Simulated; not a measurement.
# Ta2O5: interstitial Si, part 3 of 4

Aim: put interstitial Si into a supercell of Ta2O5 (P2/m host), relax it, and see where its spin, its levels and any extra charge sit.

DFT PBE, scalar-relativistic, plane waves, PAW. Earlier steps stand in the parts before.

## Step 5: Energy-resolved densities of the defect cell

input.yaml reads:

```yaml
crystal:
  lattice:
    - [2.022466, -3.862716, 6.528959]
    - [-5.66035, 3.862716, 6.528959]
    - [-7.682816, -7.725432, 1.0e-06]
  atoms:
    - { symbol: Ta, position: [0.5639846347, 0.2415893948, 0.8389363107] }
    - { symbol: Ta, position: [0.0859039026, 0.7278001474, 0.8504380286] }
    - { symbol: Ta, position: [0.3074959747, 0.4820086841, 0.5874529753] }
    - { symbol: Ta, position: [0.8088026039, 0.9847085908, 0.5900613609] }
    - { symbol: Ta, position: [0.0498896684, 0.731141554, 0.3411723266] }
    - { symbol: Ta, position: [0.5667849646, 0.2220909663, 0.3372545806] }
    - { symbol: Ta, position: [0.8152404502, 0.966246819, 0.0788054947] }
    - { symbol: Ta, position: [0.3097370826, 0.4766113615, 0.1022770366] }
    - { symbol: Ta, position: [0.1962055613, 0.0282466444, 0.9097422101] }
    - { symbol: Ta, position: [0.6725723984, 0.5333225515, 0.9122097837] }
    - { symbol: Ta, position: [0.9357664301, 0.2738782162, 0.6630444593] }
    - { symbol: Ta, position: [0.4384566255, 0.7709549863, 0.6534264944] }
    - { symbol: Ta, position: [0.6831328609, 0.5154026872, 0.4085521049] }
    - { symbol: Ta, position: [0.1837623029, 0.0236116979, 0.4080162574] }
    - { symbol: Ta, position: [0.4353553925, 0.7773454858, 0.1653397072] }
    - { symbol: Ta, position: [0.9313227287, 0.2720282802, 0.1553293766] }
    - { symbol: O, position: [0.4386018136, 0.3702886411, 0.717997975] }
    - { symbol: O, position: [0.878648857, 0.8687486598, 0.7530217474] }
    - { symbol: O, position: [0.1895797744, 0.5985316999, 0.4558035355] }
    - { symbol: O, position: [0.6780671684, 0.0940706261, 0.468146373] }
    - { symbol: O, position: [0.9394198662, 0.8683622942, 0.2180511766] }
    - { symbol: O, position: [0.434047417, 0.3606531385, 0.2234763817] }
    - { symbol: O, position: [0.7072280991, 0.1018826156, 0.954458964] }
    - { symbol: O, position: [0.1862565766, 0.5876779682, 0.9615191631] }
    - { symbol: O, position: [0.0760292965, 0.1334933092, 0.7809803319] }
    - { symbol: O, position: [0.5506023398, 0.6197002365, 0.7800001522] }
    - { symbol: O, position: [0.8225480191, 0.3918835635, 0.5358918678] }
    - { symbol: O, position: [0.3140869609, 0.8967806772, 0.5384015949] }
    - { symbol: O, position: [0.5640324799, 0.6256802706, 0.2814484299] }
    - { symbol: O, position: [0.0521660628, 0.1349189614, 0.2900318709] }
    - { symbol: O, position: [0.3339945733, 0.9009361551, 0.0375731688] }
    - { symbol: O, position: [0.8085797252, 0.404812849, 0.0421634995] }
    - { symbol: O, position: [0.4887321095, 0.3837350222, 0.9645087307] }
    - { symbol: O, position: [1.0351186661, 0.8829747081, 0.9686970227] }
    - { symbol: O, position: [0.2211234314, 0.6487466565, 0.693245059] }
    - { symbol: O, position: [0.729207679, 0.1476280146, 0.6986564309] }
    - { symbol: O, position: [0.9843071943, 0.8760774086, 0.469762478] }
    - { symbol: O, position: [0.4877303192, 0.3772709682, 0.4596933564] }
    - { symbol: O, position: [0.7286923437, 0.1374151301, 0.1976279157] }
    - { symbol: O, position: [0.2173102847, 0.6406903398, 0.2019412253] }
    - { symbol: O, position: [0.2783376117, 0.857287314, 0.7984092091] }
    - { symbol: O, position: [0.7772441533, 0.3601882348, 0.8028663445] }
    - { symbol: O, position: [0.0130487765, 0.1060604739, 0.5512150564] }
    - { symbol: O, position: [0.513758111, 0.6129177308, 0.5406489854] }
    - { symbol: O, position: [0.7666770653, 0.3503058858, 0.302987928] }
    - { symbol: O, position: [0.2627156461, 0.8571549784, 0.3043803278] }
    - { symbol: O, position: [0.4973445376, 0.6138259032, 0.0520720119] }
    - { symbol: O, position: [0.0247385223, 0.1219961495, 0.0412114329] }
    - { symbol: O, position: [0.3894078689, 0.1276733897, 0.8744190105] }
    - { symbol: O, position: [0.8823180964, 0.6226165282, 0.863337843] }
    - { symbol: O, position: [0.128919792, 0.3722230538, 0.6305038062] }
    - { symbol: O, position: [0.6316799571, 0.8648922091, 0.6277357407] }
    - { symbol: O, position: [0.8646846764, 0.6278153522, 0.3751404978] }
    - { symbol: O, position: [0.372087924, 0.1245703852, 0.3710783533] }
    - { symbol: O, position: [0.6162154959, 0.8814387845, 0.155993197] }
    - { symbol: O, position: [0.1224321419, 0.3715796239, 0.1370213448] }
    - { symbol: Si, position: [0.743883322, 0.8086379883, -0.1135872585] }
magnetization:
  spin_polarized: true
basis:
  ecutwfc: 420
  fft_grid_basis: typed
kpoints:
  mp_grid: { grid: [2, 1, 1] }
hamiltonian:
  xc: pbe
  pseudopotentials: { kind: paw }
scf:
  occupations: { method: gaussian, width: 0.05 }
  n_extra_bands: 21
output:
  forces: true
  stress: false
  eigenvalues: true
  bader: false
  write_density: false
  volumetric_format: npy
  populations: true
  band_densities:
    - { e_range: [-0.95, -0.34] }
    - { e_range: [0.34, 0.95] }
    - { e_range: [-0.4, -0.32] }
  dos:
    e_range: [-30, 8]
    de: 0.02
    method: { smearing: { sigma: 0.03, scheme: gaussian } }
    projected: { site_lists: { O: [O], Si: [Si], Ta: [Ta] } }
checkpoint:
  read: start.run
  write: ck
  compress: false
  write_wavefunctions: false
  write_every: 100000
```

On the command line:

```
> dft run input.yaml --threads 8 --pin off --max-ram 16384MiB --backend cpu --events-out ev --progress --plain --runs-dir out
```

What it wrote, shortened:

```text
Warning: checkpoint.read: spin seed differs: saved 072b39420c76…, current 923a76a06a92…; the loaded state replaces the seed-built initial guess (but the starting_ns of a DFT+U solve that opens without the state's occupation matrices), so the run may converge into the producing seed's [...]
Warning: RAYON_NUM_THREADS=8 ignored (pool sized by the plan → 8); use --threads N
scf.n_extra_bands = 21 over 226 filled bands (N_el = 452.0): the run solves 247 bands
[...]
Pseudopotentials: kind: paw
Pseudopotential: Ta, paw, valence charge 13, recommended cutoff 420 eV (normal), Ta.paw
[...]
    49      O      6.6074     0.0000
    50      O      6.6031    -0.0000
    51      O      6.6246    -0.0000
    52      O      6.6118    -0.0000
    53      O      6.6065    -0.0000
    54      O      6.5901     0.0000
    55      O      6.6212    -0.0000
    56     Si      3.5146    -0.0000
  spilling = 0.004697 (of n_electrons = 452.000000)
--- Band densities, each state counted as filled ---
  window                                       electrons  max residual (eV)  cut levels
  e_range: [-0.95, -0.34]            1.000000 + 1.000000             1.6e-6           0
  e_range: [0.34, 0.95]              3.000000 + 3.000000             1.8e-6           0
  e_range: [-0.4, -0.32]             1.000000 + 1.000000             1.6e-6           0
```

Run time: 99 s. Hardware: 8 threads of Arm Neoverse V2, shared host; peak memory 4.4 GiB.

A state near the Fermi level.

- Its character is Ta 5d (50 %), Si 3p (30 %) and O 2p (20 %).
- The window holds 2 spin-orbitals, filled.
- The perfect supercell's gap is 2.3 eV at this level.

[end of part 3 of 4]
